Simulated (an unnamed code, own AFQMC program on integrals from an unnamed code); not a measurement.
# CrSi+ (doublet): quantum Monte Carlo beside coupled cluster at distance Cr1–Si2 = 3.641 Å, def2-TZVP

How near does AFQMC come to the top of the ladder for CrSi+ (doublet)?

Computed with the unnamed code, Gaussian basis, and an in-house AFQMC program on its integrals; all values are calculated. Level: def2-TZVP, frozen cores.

Plan: PBE (unrestricted); CCSD(T) on UHF; CCSDT(Q) on UHF; PBE0 (unrestricted); B3LYP (unrestricted); Phaseless AFQMC, single-determinant trial on UHF; CCSD(T) on ROHF; Phaseless AFQMC, CISD trial on ROHF; Phaseless AFQMC, single-determinant trial on ROHF.

21 further runs of the same task are left out: 3 for a known fault of the program, 18 that didn't finish.

## (1) What is computed

The geometry derives from a PBE0/def2-TZVP stationary point (not a proven minimum). One bond is set to the value named and the two fragments are kept rigid.

2 atoms, charge 1, spin multiplicity 2.

Atoms are counted from 1 here; the program's logs count them from 0.

No contacts short enough for the rule that draws bonds.

## (2) PBE (unrestricted)

File in.yaml:

```yaml
crystal:
  periodic: [false, false, false]
  atoms:
    - {symbol: Cr, position_ang: [0.000000, 0.000000, 0.000000]}
    - {symbol: Si, position_ang: [0.000000, 0.000000, 3.641000]}
basis:
  gaussian: {orbitals: def2-TZVP}
total_charge: 1
magnetization: {spin_polarized: true, initial_magnetization: 1}
hamiltonian: {xc: {name: PBE}}
output: {orbitals: {seedname: orbitals}}
```

Command:

```
$ dft run in.yaml --threads 1 --pin off --events-out ev --progress --plain --max-ram 8192MiB --backend cpu
```

Output (excerpt; [...] marks lines left out):

```text
Functional definition: PBE
  name "PBE"
  cite "Perdew, Burke & Ernzerhof, Phys. Rev. Lett. 77, 3865 (1996) doi:10.1103/PhysRevLett.77.3865"
  parent pbe
[...]
681 factors; their error is unknown
[...]
mean field -36276.23987869 eV, -1333.1272266233 hartree, gradient 8.4e-6 eV, S^2 3.687717; 38 other end points of the search recorded, 0 dependent functions left out
reference -36276.23992370 eV, -1333.1272282776 hartree; 19, 18 occupied and 63, 64 virtual orbitals, 681 factors
Total energy: -36276.23992370 eV, -1333.1272282776 hartree
```

Wall time 2.1 min (1 thread of AMD EPYC 7R13 (Zen 3), shared host); peak memory 1.8 GiB.

From the report: ⟨S²⟩ of the determinant 3.688 (pure doublet: 0.75). The determinant is far from a pure spin state, so its energy mixes those of several spin states (harmless only where they are near-degenerate, as at dissociation).

## (3) CCSD(T) on UHF

Edit in.yaml of step 2 so:

```diff
@@ -9,3 +9,2 @@
 magnetization: {spin_polarized: true, initial_magnetization: 1}
-hamiltonian: {xc: {name: PBE}}
-output: {orbitals: {seedname: orbitals}}
+correlation: {method: ccsd_t, electrons: outside_noble_gas, hamiltonian_folder: ham}
```

Command:

```
$ dft run in.yaml --threads 1 --pin off --events-out ev --progress --plain --max-ram 24576MiB --backend cuda --devices 0, --max-vram 18GiB
```

Output (excerpt; [...] marks lines left out):

```text
Functional definition: HF
  name "HF"
  cite "Fock, Z. Phys. 61, 126 (1930) doi:10.1007/BF01340294"
  parent pbe
[...]
641 factors; integrals over basis functions are off by at most 6.6e-4 eV
[...]
mean field -36243.13042432 eV, -1331.9104766176 hartree, gradient 8.5e-7 eV, S^2 3.765046; 88 other end points of the search recorded, 0 dependent functions left out
determinant -36243.13042432 eV, -1331.9104766176 hartree, with singles and doubles -36246.66151751 eV, -1332.0402418989 hartree
determinant -36243.06694351 eV, -1331.9081437407 hartree, with singles and doubles -36246.61652648 eV, -1332.0385885089 hartree
determinant -36242.76827043 eV, -1331.8971677075 hartree, with singles and doubles -36246.35261913 eV, -1332.0288900926 hartree
determinant -36242.75045993 eV, -1331.8965131839 hartree, with singles and doubles -36246.32597417 eV, -1332.0279109086 hartree
[...]
determinant -36240.25161238 eV, -1331.8046822301 hartree, with singles and doubles -36242.86007247 eV, -1331.9005413704 hartree
determinant -36238.49780942 eV, -1331.7402311601 hartree, with singles and doubles -36243.98534138 eV, -1331.9418942401 hartree
14 core orbitals not correlated: weight in the atoms' cores, before any rotation towards them, 0.999 or more for the frozen orbitals, at most 0.000 for the correlated occupied ones
reference -36242.58072692 eV, -1331.8902756109 hartree; 5, 4 occupied and 63, 64 virtual orbitals, 641 factors
second order -3.48363478 eV of doubles, -0.00000000 eV of singles
cycle   1  -5.54457731 eV  change   -1.1e-5 eV  update   3.8e-5
[...]
cycle   6  -5.54464617 eV  change   -3.3e-6 eV  update   1.6e-6
perturbative correction -1.22746213 eV, -0.0451084014 hartree
WARN: the results are in doubt because among natural orbitals the method converges to other amplitudes
Total energy: -36249.35283523 eV, -1332.1391460008 hartree
In doubt: among natural orbitals the method converges to other amplitudes
```

Run time: 4.6 min. Hardware: 1 × NVIDIA H100 80GB HBM3 with 1 thread of AMD EPYC 7R13 (Zen 3), shared host; peak host memory 1.8 GiB.

From the report: ⟨S²⟩ of the determinant 3.760 (pure doublet: 0.75); correlation -6.7721 eV; T1 0.022; largest double amplitude 0.33. The determinant is far from a pure spin state, so its energy mixes those of several spin states (harmless only where they are near-degenerate, as at dissociation). The program marks this result as in doubt; its last lines say why.

This run also writes the integrals to the folder ham.

## (4) CCSDT(Q) on UHF

Edit in.yaml of step 3 so:

```diff
@@ -9,2 +9,2 @@
 magnetization: {spin_polarized: true, initial_magnetization: 1}
-correlation: {method: ccsd_t, electrons: outside_noble_gas, hamiltonian_folder: ham}
+correlation: {method: ccsdt_q, electrons: outside_noble_gas}
```

Same command.

Output:

```text
Functional definition: HF
  name "HF"
  cite "Fock, Z. Phys. 61, 126 (1930) doi:10.1007/BF01340294"
  parent pbe
  exchange = exact_x
  correlation = 0
1095 factors; integrals over basis functions are off by at most 2.1e-7 eV
mean field evaluation 1: about -36182.2685 eV, gradient 1.1e2 eV
mean field evaluation 2: about -36182.3058 eV, gradient 1.1e2 eV
mean field evaluation 4: about -36199.2815 eV, gradient 6.5e1 eV
mean field evaluation 8: about -36199.2816 eV, gradient 6.5e1 eV
mean field evaluation 16: about -36238.4977 eV, gradient 3.5e-2 eV
mean field evaluation 32: about -36241.4455 eV, gradient 5.6e-2 eV
mean field evaluation 64: about -36241.4608 eV, gradient 3.2e-3 eV
mean field evaluation 96: about -36236.1611 eV, gradient 2.7e1 eV
mean field evaluation 128: about -36243.0674 eV, gradient 1.0e0 eV
mean field evaluation 160: about -36243.1056 eV, gradient 4.9e-2 eV
mean field evaluation 192: about -36243.0997 eV, gradient 1.0e0 eV
mean field evaluation 224: about -36243.1056 eV, gradient 1.1e-1 eV
mean field evaluation 256: about -36241.0884 eV, gradient 6.8e-1 eV
mean field evaluation 288: about -36242.0780 eV, gradient 8.9e-2 eV
mean field evaluation 320: about -36241.7875 eV, gradient 7.6e0 eV
mean field evaluation 352: about -36242.0537 eV, gradient 6.2e-1 eV
mean field evaluation 384: about -36243.0643 eV, gradient 5.1e-1 eV
mean field evaluation 416: about -36241.3333 eV, gradient 3.9e-1 eV
mean field evaluation 448: about -36242.3105 eV, gradient 1.1e-1 eV
mean field evaluation 480: about -36241.2032 eV, gradient 8.4e-1 eV
mean field evaluation 512: about -36241.3499 eV, gradient 8.6e-3 eV
mean field evaluation 544: about -36239.5282 eV, gradient 6.6e0 eV
mean field evaluation 576: about -36241.3817 eV, gradient 5.0e-2 eV
mean field evaluation 608: about -36242.7894 eV, gradient 4.8e-1 eV
mean field evaluation 640: about -36242.5740 eV, gradient 4.6e-2 eV
mean field evaluation 672: about -36242.7709 eV, gradient 4.6e-1 eV
mean field evaluation 704: about -36243.1304 eV, gradient 8.9e-3 eV
mean field evaluation 736: about -36242.9562 eV, gradient 1.2e0 eV
mean field evaluation 768: about -36240.8263 eV, gradient 3.8e0 eV
mean field evaluation 800: about -36240.5666 eV, gradient 1.6e-6 eV
mean field evaluation 832: about -36238.0471 eV, gradient 2.3e1 eV
mean field evaluation 864: about -36242.5414 eV, gradient 2.7e-3 eV
mean field evaluation 896: about -36243.1209 eV, gradient 1.8e0 eV
mean field evaluation 928: about -36242.7683 eV, gradient 6.3e-3 eV
mean field evaluation 960: about -36242.5774 eV, gradient 2.2e-3 eV
mean field evaluation 992: about -36242.5648 eV, gradient 1.3e-1 eV
mean field evaluation 1024: about -36242.0806 eV, gradient 3.8e-1 eV
mean field evaluation 1056: about -36242.0834 eV, gradient 7.4e-3 eV
mean field evaluation 1088: about -36241.3131 eV, gradient 2.1e0 eV
mean field evaluation 1120: about -36241.6002 eV, gradient 7.5e-2 eV
mean field evaluation 1152: about -36238.6629 eV, gradient 1.1e0 eV
mean field evaluation 1184: about -36239.8523 eV, gradient 2.3e0 eV
mean field evaluation 1216: about -36241.4104 eV, gradient 1.3e-1 eV
mean field evaluation 1248: about -36243.1286 eV, gradient 3.4e-2 eV
mean field evaluation 1280: about -36243.1048 eV, gradient 1.3e-1 eV
mean field evaluation 1312: about -36243.0915 eV, gradient 1.3e-1 eV
mean field evaluation 1344: about -36239.3054 eV, gradient 2.0e1 eV
mean field evaluation 1376: about -36240.6373 eV, gradient 1.7e0 eV
mean field evaluation 1408: about -36242.0837 eV, gradient 5.2e-4 eV
mean field evaluation 1440: about -36240.2461 eV, gradient 1.1e1 eV
mean field evaluation 1472: about -36243.0669 eV, gradient 2.2e-3 eV
mean field evaluation 1504: about -36243.1301 eV, gradient 4.2e-2 eV
mean field evaluation 1536: about -36242.7682 eV, gradient 2.5e-3 eV
mean field evaluation 1568: about -36242.0837 eV, gradient 1.4e-3 eV
mean field evaluation 1600: about -36242.0688 eV, gradient 2.4e-1 eV
mean field evaluation 1632: about -36241.7784 eV, gradient 2.9e0 eV
[... 188 lines left out ...]
determinant -36242.08372631 eV, -1331.8720111753 hartree, with singles and doubles -36246.97231309 eV, -1332.0516634258 hartree
determinant -36242.08369376 eV, -1331.8720099790 hartree, with singles and doubles -36246.97226967 eV, -1332.0516618300 hartree
determinant -36242.01876442 eV, -1331.8696238698 hartree, with singles and doubles -36247.53553817 eV, -1332.0723615657 hartree
determinant -36241.98592521 eV, -1331.8684170511 hartree, with singles and doubles -36246.88458662 eV, -1332.0484395376 hartree
determinant -36241.98566376 eV, -1331.8684074429 hartree, with singles and doubles -36246.88225152 eV, -1332.0483537241 hartree
determinant -36241.70385723 eV, -1331.8580512441 hartree, with singles and doubles -36246.08604574 eV, -1332.0190937013 hartree
determinant -36241.67889853 eV, -1331.8571340288 hartree, with singles and doubles -36246.04600638 eV, -1332.0176222821 hartree
determinant -36241.60343398 eV, -1331.8543607577 hartree, with singles and doubles -36246.83201634 eV, -1332.0465076155 hartree
determinant -36241.46077596 eV, -1331.8491181721 hartree, with singles and doubles -36248.50108011 eV, -1332.1078445775 hartree
determinant -36241.44608920 eV, -1331.8485784435 hartree, with singles and doubles -36243.57163473 eV, -1331.9266908012 hartree
determinant -36241.38648053 eV, -1331.8463878654 hartree, with singles and doubles -36245.76405623 eV, -1332.0072608053 hartree
determinant -36241.38645518 eV, -1331.8463869337 hartree, with no singles and doubles
determinant -36241.34507981 eV, -1331.8448664170 hartree, with singles and doubles -36245.74528928 eV, -1332.0065711326 hartree
determinant -36241.30213525 eV, -1331.8432882334 hartree, with singles and doubles -36246.10378914 eV, -1332.0197457594 hartree
determinant -36241.29443954 eV, -1331.8430054213 hartree, with singles and doubles -36246.12314818 eV, -1332.0204571908 hartree
determinant -36241.29265963 eV, -1331.8429400110 hartree, with singles and doubles -36246.08888891 eV, -1332.0191981859 hartree
determinant -36241.20716448 eV, -1331.8397981223 hartree, with singles and doubles -36247.26404287 eV, -1332.0623842974 hartree
determinant -36241.15812585 eV, -1331.8379959857 hartree, with no singles and doubles
determinant -36241.15706585 eV, -1331.8379570314 hartree, with singles and doubles -36245.75036232 eV, -1332.0067575633 hartree
determinant -36241.12499949 eV, -1331.8367786145 hartree, with singles and doubles -36246.09962085 eV, -1332.0195925776 hartree
determinant -36241.11682780 eV, -1331.8364783105 hartree, with no singles and doubles
determinant -36241.11681528 eV, -1331.8364778504 hartree, with no singles and doubles
determinant -36241.11644274 eV, -1331.8364641598 hartree, with singles and doubles -36246.11659340 eV, -1332.0202163074 hartree
determinant -36241.09981476 eV, -1331.8358530929 hartree, with singles and doubles -36245.12243259 eV, -1331.9836815714 hartree
determinant -36241.08529772 eV, -1331.8353196012 hartree, with singles and doubles -36245.10524042 eV, -1331.9830497708 hartree
determinant -36241.08261978 eV, -1331.8352211888 hartree, with no singles and doubles
determinant -36241.07046148 eV, -1331.8347743795 hartree, with no singles and doubles
determinant -36241.04858396 eV, -1331.8339703956 hartree, with singles and doubles -36245.12944404 eV, -1331.9839392374 hartree
determinant -36240.95661336 eV, -1331.8305905384 hartree, with no singles and doubles
determinant -36240.95654288 eV, -1331.8305879481 hartree, with no singles and doubles
determinant -36240.94853021 eV, -1331.8302934881 hartree, with no singles and doubles
determinant -36240.77551729 eV, -1331.8239353805 hartree, with singles and doubles -36246.31426378 eV, -1332.0274805597 hartree
determinant -36240.76727231 eV, -1331.8236323830 hartree, with no singles and doubles
determinant -36240.57752493 eV, -1331.8166592953 hartree, with singles and doubles -36244.89525839 eV, -1331.9753330735 hartree
determinant -36240.56658705 eV, -1331.8162573356 hartree, with singles and doubles -36244.87815466 eV, -1331.9747045231 hartree
determinant -36240.51183734 eV, -1331.8142453209 hartree, with no singles and doubles
determinant -36238.49783045 eV, -1331.7402319330 hartree, with singles and doubles -36243.98527549 eV, -1331.9418918188 hartree
[... 1 line left out ...]
14 core orbitals not correlated: weight in the atoms' cores, before any rotation towards them, 0.999 or more for the frozen orbitals, at most 0.000 for the correlated occupied ones
[... 1 line left out ...]
second order -2.90277962 eV of doubles, -0.00000000 eV of singles
[... 341 lines left out ...]
the amplitudes didn't converge, or were refused; trying again from the screening CCSD amplitudes
[... 343 lines left out ...]
Error: not converged in 300 cycles: update norm 1.315e-3, energy change -3.082e-4 eV, smallest ratio of the change in the update to the step in singles and doubles: 1.9e-2
```

Run time: 2 min. Hardware: 1 × NVIDIA H100 80GB HBM3 with 1 thread of AMD EPYC 7R13 (Zen 3), shared host; peak host memory 1.8 GiB.

The run did not converge; it gives no energy for the table.

## (5) PBE0 (unrestricted)

Edit in.yaml of step 4 so:

```diff
@@ -9,2 +9,3 @@
 magnetization: {spin_polarized: true, initial_magnetization: 1}
-correlation: {method: ccsdt_q, electrons: outside_noble_gas}
+hamiltonian: {xc: {name: PBE0}}
+output: {orbitals: {seedname: orbitals}}
```

Command:

```
$ dft run in.yaml --threads 1 --pin off --events-out ev --progress --plain --max-ram 8192MiB --backend cpu
```

Output (excerpt; [...] marks lines left out):

```text
Functional definition: PBE0
  name "PBE0"
  cite "Adamo & Barone, J. Chem. Phys. 110, 6158 (1999) doi:10.1063/1.478522"
  cite "Perdew, Burke & Ernzerhof, Phys. Rev. Lett. 77, 3865 (1996) doi:10.1103/PhysRevLett.77.3865"
  parent pbe
[...]
757 factors; their error is unknown
[...]
mean field -36277.60211355 eV, -1333.1772878311 hartree, gradient 5.5e-6 eV, S^2 3.727499; 35 other end points of the search recorded, 0 dependent functions left out
reference -36277.60214885 eV, -1333.1772891282 hartree; 19, 18 occupied and 63, 64 virtual orbitals, 757 factors
Total energy: -36277.60214885 eV, -1333.1772891282 hartree
```

Wall time 2.1 min (1 thread of AMD EPYC 7R13 (Zen 3), shared host); peak memory 1.8 GiB.

From the report: ⟨S²⟩ of the determinant 3.727 (pure doublet: 0.75). The determinant is far from a pure spin state, so its energy mixes those of several spin states (harmless only where they are near-degenerate, as at dissociation).

## (6) B3LYP (unrestricted)

Edit in.yaml of step 5 so:

```diff
@@ -9,3 +9,2 @@
 magnetization: {spin_polarized: true, initial_magnetization: 1}
-hamiltonian: {xc: {name: PBE0}}
-output: {orbitals: {seedname: orbitals}}
+hamiltonian: {xc: {name: B3LYP}}
```

Same command.

Output (excerpt; [...] marks lines left out):

```text
Functional definition: B3LYP
  name "B3LYP"
  cite "Stephens, Devlin, Chabalowski & Frisch, J. Phys. Chem. 98, 11623 (1994) doi:10.1021/j100096a001"
  cite "Becke, Phys. Rev. A 38, 3098 (1988) doi:10.1103/PhysRevA.38.3098"
  cite "Lee, Yang & Parr, Phys. Rev. B 37, 785 (1988) doi:10.1103/PhysRevB.37.785"
  cite "Vosko, Wilk & Nusair, Can. J. Phys. 58, 1200 (1980) doi:10.1139/p80-159"
[...]
747 factors; their error is unknown
[...]
mean field -36287.83255139 eV, -1333.5532494873 hartree, gradient 1.6e-6 eV, S^2 3.722632; 40 other end points of the search recorded, 0 dependent functions left out
reference -36287.83276978 eV, -1333.5532575130 hartree; 19, 18 occupied and 63, 64 virtual orbitals, 747 factors
Total energy: -36287.83276978 eV, -1333.5532575130 hartree
```

Run time: 3.1 min. Hardware: 1 thread of AMD EPYC 7R13 (Zen 3), shared host; peak memory 1.8 GiB.

From the report: ⟨S²⟩ of the determinant 3.723 (pure doublet: 0.75). The determinant is far from a pure spin state, so its energy mixes those of several spin states (harmless only where they are near-degenerate, as at dissociation).

## (7) Phaseless AFQMC, single-determinant trial on UHF

It reads the integrals that the CCSD(T) run on this determinant wrote.

Command:

```
$ afqmc ham --method phaseless --trial hf --walkers 3500 --populations 20 --least-time 40 --time-step 0.005 --steps-per-block 20 --equilibration-blocks 160 --max-blocks 4000 --target-error 0.0018000000000000002 --factor-cut 1e-05 --start spin_pure --seed 4870 --taylor-order 6
```

Output:

```text
orbitals 68  electrons 5 4  factors 501 of 641
reference energy -1331.89027561 Eh
CCSD correlation -0.20376022 Eh in 54 cycles, weight of the determinant in the CISD state 0.4134
energy of the start -1331.865995 Eh
 block  time / (1/Eh)  mean weight  energy / Eh
     1     0.100  1.0000  -1331.902870
     2     0.200  1.0005  -1331.928504
     3     0.300  1.0008  -1331.946084
     4     0.400  1.0007  -1331.958609
     5     0.500  1.0008  -1331.967923
     6     0.600  1.0006  -1331.975854
     7     0.700  1.0005  -1331.982434
     8     0.800  1.0005  -1331.988698
     9     0.900  1.0003  -1331.991258
    10     1.000  1.0003  -1331.995314
    13     1.300  1.0001  -1332.007902
    19     1.900  1.0002  -1332.016719
    25     2.500  0.9998  -1332.021963
    31     3.100  1.0000  -1332.032763
    37     3.700  0.9994  -1332.029518
    43     4.300  1.0000  -1332.031496
    49     4.900  1.0002  -1332.033151
    55     5.500  1.0001  -1332.030364
    61     6.100  1.0000  -1332.030999
    67     6.700  0.9999  -1332.030541
    73     7.300  1.0002  -1332.028819
    79     7.900  1.0001  -1332.026588
    85     8.500  0.9999  -1332.030420
    91     9.100  0.9994  -1332.029485
    97     9.700  1.0002  -1332.025708
   103    10.300  0.9996  -1332.025297
   109    10.900  1.0002  -1332.025494
   115    11.500  0.9996  -1332.025053
   121    12.100  1.0001  -1332.022620
   127    12.700  0.9996  -1332.025316
   133    13.300  1.0008  -1332.024979
   139    13.900  1.0007  -1332.028707
   145    14.500  1.0006  -1332.027771
   151    15.100  0.9988  -1332.027937
   157    15.700  1.0001  -1332.025929
   163    16.300  0.9998  -1332.025972
   169    16.900  0.9993  -1332.021633
   175    17.500  1.0003  -1332.026379
   181    18.100  1.0004  -1332.026148
   187    18.700  0.9995  -1332.024142
   193    19.300  1.0005  -1332.022328
   199    19.900  1.0000  -1332.021329
   205    20.500  0.9997  -1332.017421
   211    21.100  1.0001  -1332.025155
   217    21.700  1.0002  -1332.020680
   223    22.300  1.0011  -1332.025882
   229    22.900  1.0007  -1332.021297
   235    23.500  1.0001  -1332.022677
error from the spread of 20 populations
energy -1332.023209 +/- 0.000932 Eh
```

Energy -36246.1980 ± 0.0253 eV. Caveats: constraint bias not in the error; other amplitudes.

[end of part 1 of 2]
